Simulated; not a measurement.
# C₇H₆O₅SW: a spread of methods and bases, part 2 of 2

Gaussian basis; the settings change from run to run. Earlier steps stand in the parts before.

### Step 6. r2SCANh/def2-mTZVPP

Set apart from the defaults: charge +1, multiplicity 2, a point charge of 1.00 e beside it, D3(BJ) with three-body dispersion, the search for lower states set to off.

Input file in.yaml:

```yaml
crystal:
  periodic: [false, false, false]
  atoms:
    - {symbol: C, position_ang: [-1.865179, -0.022170, 1.630006]}
    - {symbol: S, position_ang: [-1.319527, -0.678679, 0.047886]}
    - {symbol: C, position_ang: [-0.737204, -2.288953, 0.595383]}
    - {symbol: W, position_ang: [0.684398, 0.686437, -0.757690]}
    - {symbol: C, position_ang: [-0.132639, 2.405017, -0.001042]}
    - {symbol: O, position_ang: [-0.566604, 3.377094, 0.413166]}
    - {symbol: C, position_ang: [1.558349, -0.988420, -1.547997]}
    - {symbol: O, position_ang: [2.067290, -1.907664, -1.996082]}
    - {symbol: C, position_ang: [1.652034, 0.361295, 1.012961]}
    - {symbol: O, position_ang: [2.199392, 0.183413, 2.001048]}
    - {symbol: C, position_ang: [2.234676, 1.757849, -1.413519]}
    - {symbol: O, position_ang: [3.129047, 2.372096, -1.783305]}
    - {symbol: C, position_ang: [-0.284853, 1.015590, -2.539157]}
    - {symbol: O, position_ang: [-0.802338, 1.212230, -3.536041]}
    - {symbol: H, position_ang: [-2.249776, 0.980679, 1.449502]}
    - {symbol: H, position_ang: [-2.664831, -0.649817, 2.025232]}
    - {symbol: H, position_ang: [-1.034743, 0.028040, 2.334523]}
    - {symbol: H, position_ang: [-0.361620, -2.813310, -0.282217]}
    - {symbol: H, position_ang: [-1.570647, -2.848900, 1.021317]}
    - {symbol: H, position_ang: [0.064748, -2.181837, 1.326034]}
basis:
  gaussian: {orbitals: def2-mTZVPP, point_charges: [{charge: 1.00, position_ang: [7.556, 0.518, -0.028]}]}
total_charge: 1
magnetization: {spin_polarized: true, initial_magnetization: 1}
hamiltonian: {xc: {name: r2SCANh}, dispersion: d3bjatm}
scf: {lower_state_search: off}
output: {forces: true}
```

Started as:

```sh
$ dft run in.yaml --threads 10 --pin off --events-out ev --progress --plain --max-ram 110592MiB --backend cuda --devices 0, --max-vram 75GiB
```

The log of the run (excerpt; [...] marks lines left out):

```text
Functional definition: r2SCANh
  name "r2SCANh"
  cite "Bursch, Neugebauer, Ehlert & Grimme, J. Chem. Phys. 156, 134105 (2022) doi:10.1063/5.0086040"
  cite "Furness, Kaplan, Ning, Perdew & Sun, J. Phys. Chem. Lett. 11, 8208 (2020) doi:10.1021/acs.jpclett.0c02405"
  cite "Furness, Kaplan, Ning, Perdew & Sun, J. Phys. Chem. Lett. 11, 9248 (2020) doi:10.1021/acs.jpclett.0c03077"
  parent r2scan
[...]
2981 factors; their error is unknown
[...]
mean field -30242.77715066 eV, -1111.4015609963 hartree, gradient 9.3e-6 eV, S^2 0.756090; 0 other end points of the search recorded, 0 dependent functions left out
[...]
reference -30242.77716464 eV, -1111.4015615100 hartree; 59, 58 occupied and 287, 288 virtual orbitals, 2981 factors
Total energy: -30243.06104096 eV, -1111.4119937722 hartree
Atom 0 at    -1.865179    -0.022170     1.630006 Å, force    -0.317963     0.429494     0.367598 eV/Å
[...]
Atom 12 at    -0.284853     1.015590    -2.539157 Å, force    -1.177823     0.523767    -2.307112 eV/Å
Atom 13 at    -0.802338     1.212230    -3.536041 Å, force     0.582671    -0.245705     1.148626 eV/Å
Atom 14 at    -2.249776     0.980679     1.449502 Å, force    -0.058243    -0.025340     0.055646 eV/Å
Atom 15 at    -2.664831    -0.649817     2.025232 Å, force     0.044705     0.009778    -0.085004 eV/Å
Atom 16 at    -1.034743     0.028040     2.334523 Å, force    -0.037867    -0.073074    -0.041225 eV/Å
Atom 17 at    -0.361620    -2.813310    -0.282217 Å, force    -0.043886    -0.064410     0.035237 eV/Å
Atom 18 at    -1.570647    -2.848900     1.021317 Å, force     0.011093     0.079987    -0.048415 eV/Å
Atom 19 at     0.064748    -2.181837     1.326034 Å, force    -0.093362     0.028222     0.013769 eV/Å
Dipole moment:    -1.078958    -0.622644     0.592508 e Å
Checks for a lower state left out: stability, starts, cluster_reference, orbital_swaps, neighbouring_geometries, increment
```

Run time: 4.4 s. Hardware: 1 × H100 with 10 threads of AMD EPYC 7R13, shared host.

Largest force 2.643 eV/Å, ⟨S²⟩ 0.756.

### Step 7. wPBEh/ANO-RCC-VTZP

This run has finite nuclei, the search for lower states set to light.

in.yaml, as its differences from that of step 6:

```diff
@@ -24,7 +24,4 @@
 basis:
-  gaussian: {orbitals: def2-mTZVPP, point_charges: [{charge: 1.00, position_ang: [7.556, 0.518, -0.028]}]}
-total_charge: 1
-magnetization: {spin_polarized: true, initial_magnetization: 1}
-hamiltonian: {xc: {name: r2SCANh}, dispersion: d3bjatm}
-scf: {lower_state_search: off}
-output: {forces: true}
+  gaussian: {orbitals: ANO-RCC-VTZP, nuclear_model: gaussian}
+hamiltonian: {xc: {name: wPBEh}}
+scf: {lower_state_search: light}
```

The command is unchanged.

The log of the run (excerpt; [...] marks lines left out):

```text
Functional definition: wPBEh
  name "wPBEh"
  cite "Heyd, Scuseria & Ernzerhof, J. Chem. Phys. 118, 8207 (2003) doi:10.1063/1.1564060"
  cite "Krukau, Vydrov, Izmaylov & Scuseria, J. Chem. Phys. 125, 224106 (2006) doi:10.1063/1.2404663"
  cite "Heyd & Scuseria, J. Chem. Phys. 120, 7274 (2004) doi:10.1063/1.1668634"
  cite "Ernzerhof & Perdew, J. Chem. Phys. 109, 3313 (1998) doi:10.1063/1.476928"
  cite "Perdew, Burke & Ernzerhof, Phys. Rev. Lett. 77, 3865 (1996) doi:10.1103/PhysRevLett.77.3865"
  parent pbe
[...]
4560 factors; their error is unknown
210 factors; integrals over basis functions are off by at most 1.5e-6 eV
[...]
mean field -467724.48687264 eV, -17188.5578575257 hartree, gradient 5.9e-5 eV, S^2 0.000000; 0 other end points of the search recorded, 0 dependent functions left out
reference -467724.48698783 eV, -17188.5578617586 hartree; 89, 89 occupied and 493, 493 virtual orbitals, 4560 factors
Total energy: -467724.48698783 eV, -17188.5578617586 hartree
Relativity: scalar
```

Wall time 10 s (1 × H100 with 10 threads of AMD EPYC 7R13, shared host); peak host memory 2 GiB.

### Step 8. B2GP-PLYP/def2-mTZVPP

Set apart from the defaults: finite nuclei, the search for lower states set to off.

in.yaml, as its differences from that of step 7:

```diff
@@ -24,4 +24,4 @@
 basis:
-  gaussian: {orbitals: ANO-RCC-VTZP, nuclear_model: gaussian}
-hamiltonian: {xc: {name: wPBEh}}
-scf: {lower_state_search: light}
+  gaussian: {orbitals: def2-mTZVPP, nuclear_model: gaussian}
+hamiltonian: {xc: {name: B2GP-PLYP}}
+scf: {lower_state_search: off}
```

Launched as before.

The log of the run (excerpt; [...] marks lines left out):

```text
Functional definition: B2GP-PLYP
  name "B2GP-PLYP"
  cite "Karton, Tarnopolsky, Lamère, Schatz & Martin, J. Phys. Chem. A 112, 12868 (2008) doi:10.1021/jp801805p"
  cite "Becke, Phys. Rev. A 38, 3098 (1988) doi:10.1103/PhysRevA.38.3098"
  cite "Lee, Yang & Parr, Phys. Rev. B 37, 785 (1988) doi:10.1103/PhysRevB.37.785"
[...]
3243 factors; integrals over basis functions are off by at most 1.3e-3 eV
[...]
mean field -30204.73884804 eV, -1110.0036791582 hartree, gradient 4.4e-6 eV, S^2 0.000000; 0 other end points of the search recorded, 0 dependent functions left out
17 core orbitals not correlated: weight in the atoms' cores, before any rotation towards them, 1.000 or more for the frozen orbitals, at most 0.000 for the correlated occupied ones
reference -30204.73902574 eV, -1110.0036856884 hartree; 42, 42 occupied and 287, 287 virtual orbitals, 3243 factors
second order -79.31994095 eV of doubles, -0.00000000 eV of singles
Total energy: -30233.29420448 eV, -1111.0530691518 hartree
Checks for a lower state left out: stability, starts, cluster_reference, orbital_swaps, neighbouring_geometries, increment
```

Run time: 2.4 s. Hardware: 1 × H100 with 10 threads of AMD EPYC 7R13, shared host; peak host memory 1.9 GiB.

### Step 9. B3LYP/def2-TZVP

Set apart from the defaults: multiplicity 3, coordinates scaled by 0.96, density fitting with def2-universal-jkfit, D4 dispersion, high accuracy.

Input file in.yaml:

```yaml
crystal:
  periodic: [false, false, false]
  atoms:
    - {symbol: C, position_ang: [-1.790572, -0.021283, 1.564806]}
    - {symbol: S, position_ang: [-1.266746, -0.651532, 0.045971]}
    - {symbol: C, position_ang: [-0.707716, -2.197395, 0.571568]}
    - {symbol: W, position_ang: [0.657022, 0.658979, -0.727382]}
    - {symbol: C, position_ang: [-0.127334, 2.308816, -0.001000]}
    - {symbol: O, position_ang: [-0.543940, 3.242010, 0.396639]}
    - {symbol: C, position_ang: [1.496015, -0.948883, -1.486077]}
    - {symbol: O, position_ang: [1.984598, -1.831358, -1.916239]}
    - {symbol: C, position_ang: [1.585953, 0.346843, 0.972442]}
    - {symbol: O, position_ang: [2.111416, 0.176077, 1.921006]}
    - {symbol: C, position_ang: [2.145289, 1.687535, -1.356978]}
    - {symbol: O, position_ang: [3.003885, 2.277212, -1.711973]}
    - {symbol: C, position_ang: [-0.273459, 0.974966, -2.437591]}
    - {symbol: O, position_ang: [-0.770244, 1.163740, -3.394600]}
    - {symbol: H, position_ang: [-2.159785, 0.941452, 1.391522]}
    - {symbol: H, position_ang: [-2.558238, -0.623825, 1.944223]}
    - {symbol: H, position_ang: [-0.993353, 0.026918, 2.241142]}
    - {symbol: H, position_ang: [-0.347155, -2.700778, -0.270928]}
    - {symbol: H, position_ang: [-1.507821, -2.734944, 0.980464]}
    - {symbol: H, position_ang: [0.062158, -2.094564, 1.272993]}
basis:
  gaussian: {orbitals: def2-TZVP, fitting: {mean_field: def2-universal-jkfit}}
magnetization: {spin_polarized: true, initial_magnetization: 2}
hamiltonian: {xc: {name: B3LYP}, dispersion: d4}
accuracy: high
output: {forces: true}
```

Launched as before.

The log of the run (excerpt; [...] marks lines left out):

```text
Functional definition: B3LYP
  name "B3LYP"
  cite "Stephens, Devlin, Chabalowski & Frisch, J. Phys. Chem. 98, 11623 (1994) doi:10.1021/j100096a001"
  cite "Becke, Phys. Rev. A 38, 3098 (1988) doi:10.1103/PhysRevA.38.3098"
  cite "Lee, Yang & Parr, Phys. Rev. B 37, 785 (1988) doi:10.1103/PhysRevB.37.785"
  cite "Vosko, Wilk & Nusair, Can. J. Phys. 58, 1200 (1980) doi:10.1139/p80-159"
[...]
1373 factors; integrals over basis functions are off by at most 8.7e-1 eV
[...]
mean field -30260.36952789 eV, -1112.0480689347 hartree, gradient 8.8e-8 eV, S^2 2.003974; 9 other end points of the search recorded, 0 dependent functions left out
[...]
reference -30260.36958877 eV, -1112.0480711722 hartree; 60, 58 occupied and 425, 427 virtual orbitals, 1373 factors
Total energy: -30261.77199169 eV, -1112.0996085289 hartree
[...]
Atom 10 at     2.145289     1.687535    -1.356978 Å, force    -1.694096    -1.211041     0.804404 eV/Å
Atom 11 at     3.003885     2.277212    -1.711973 Å, force     4.481820     3.096929    -1.894398 eV/Å
Atom 12 at    -0.273459     0.974966    -2.437591 Å, force     1.851751    -0.913328     4.026887 eV/Å
Atom 13 at    -0.770244     1.163740    -3.394600 Å, force    -3.552430     1.424895    -7.008165 eV/Å
Atom 14 at    -2.159785     0.941452     1.391522 Å, force    -0.608595     1.522684    -0.135362 eV/Å
Atom 15 at    -2.558238    -0.623825     1.944223 Å, force    -1.206410    -0.859460     0.696058 eV/Å
Atom 16 at    -0.993353     0.026918     2.241142 Å, force     1.216134     0.096242     1.095600 eV/Å
Atom 17 at    -0.347155    -2.700778    -0.270928 Å, force     0.597398    -0.900068    -1.241381 eV/Å
Atom 18 at    -1.507821    -2.734944     0.980464 Å, force    -1.166374    -0.940162     0.659224 eV/Å
Atom 19 at     0.062158    -2.094564     1.272993 Å, force     1.210425     0.108605     1.101875 eV/Å
Dipole moment:    -0.554963    -0.514606     0.522183 e Å
```

It took 9.5 s on 1 × H100 with 10 threads of AMD EPYC 7R13, shared host.

Largest force 8.056 eV/Å, dipole 4.42 D, ⟨S²⟩ 2.004.

### Step 10. The runs in one table

```tsv
level	charge	multiplicity	geometry	functions	energy (eV)	time
B2GP-PLYP/def2-TZVP	-1	2	relaxed	485	-30239.558	10 s
BHLYP/def2-SVPD	0	1	relaxed	365	-30226.159	3.1 s
BHLYP/x2c-TZVPPall	0	1	relaxed	595	-467808.137	4.5 s
B3LYP/x2c-TZVPPall	0	1	shaken	595	-467832.833	4.7 s
r2SCANh/def2-mTZVPP	1	2	relaxed, point charge	346	-30243.061	4.4 s
wPBEh/ANO-RCC-VTZP	0	1	relaxed	582	-467724.487	10 s
B2GP-PLYP/def2-mTZVPP	0	1	relaxed	346	-30233.294	2.4 s
B3LYP/def2-TZVP	0	3	scaled	485	-30261.772	9.5 s
```

### Step 11. Outcome

What follows sums up all 2 parts.

| quantity | value |
| --- | --- |
| runs | 8 |
| quickest | B2GP-PLYP/def2-mTZVPP, 2.4 s |
| slowest | B2GP-PLYP/def2-TZVP, 10 s |
| spread of total energies, same state and geometry | 437582.0 eV |
| dipole, same state and geometry | 5.92 to 5.98 D |

B2GP-PLYP/def2-TZVP took 4 times as long as B2GP-PLYP/def2-mTZVPP. The jobs differ in tasks and options as well as level. The totals spread over 437582 eV; they can't be compared across methods or bases. Some of these runs are scalar-relativistic and others not, which shifts the totals of all-electron atoms past neon by eV; core potentials, where a basis has them, take the core out of the total altogether. At the PBE0-D4/def2-TZVP geometry and in the same state, runs without warnings or point charges leave forces up to 1.64 eV/Å (BHLYP/x2c-TZVPPall), against 4.6 eV/Å where the atoms were moved.
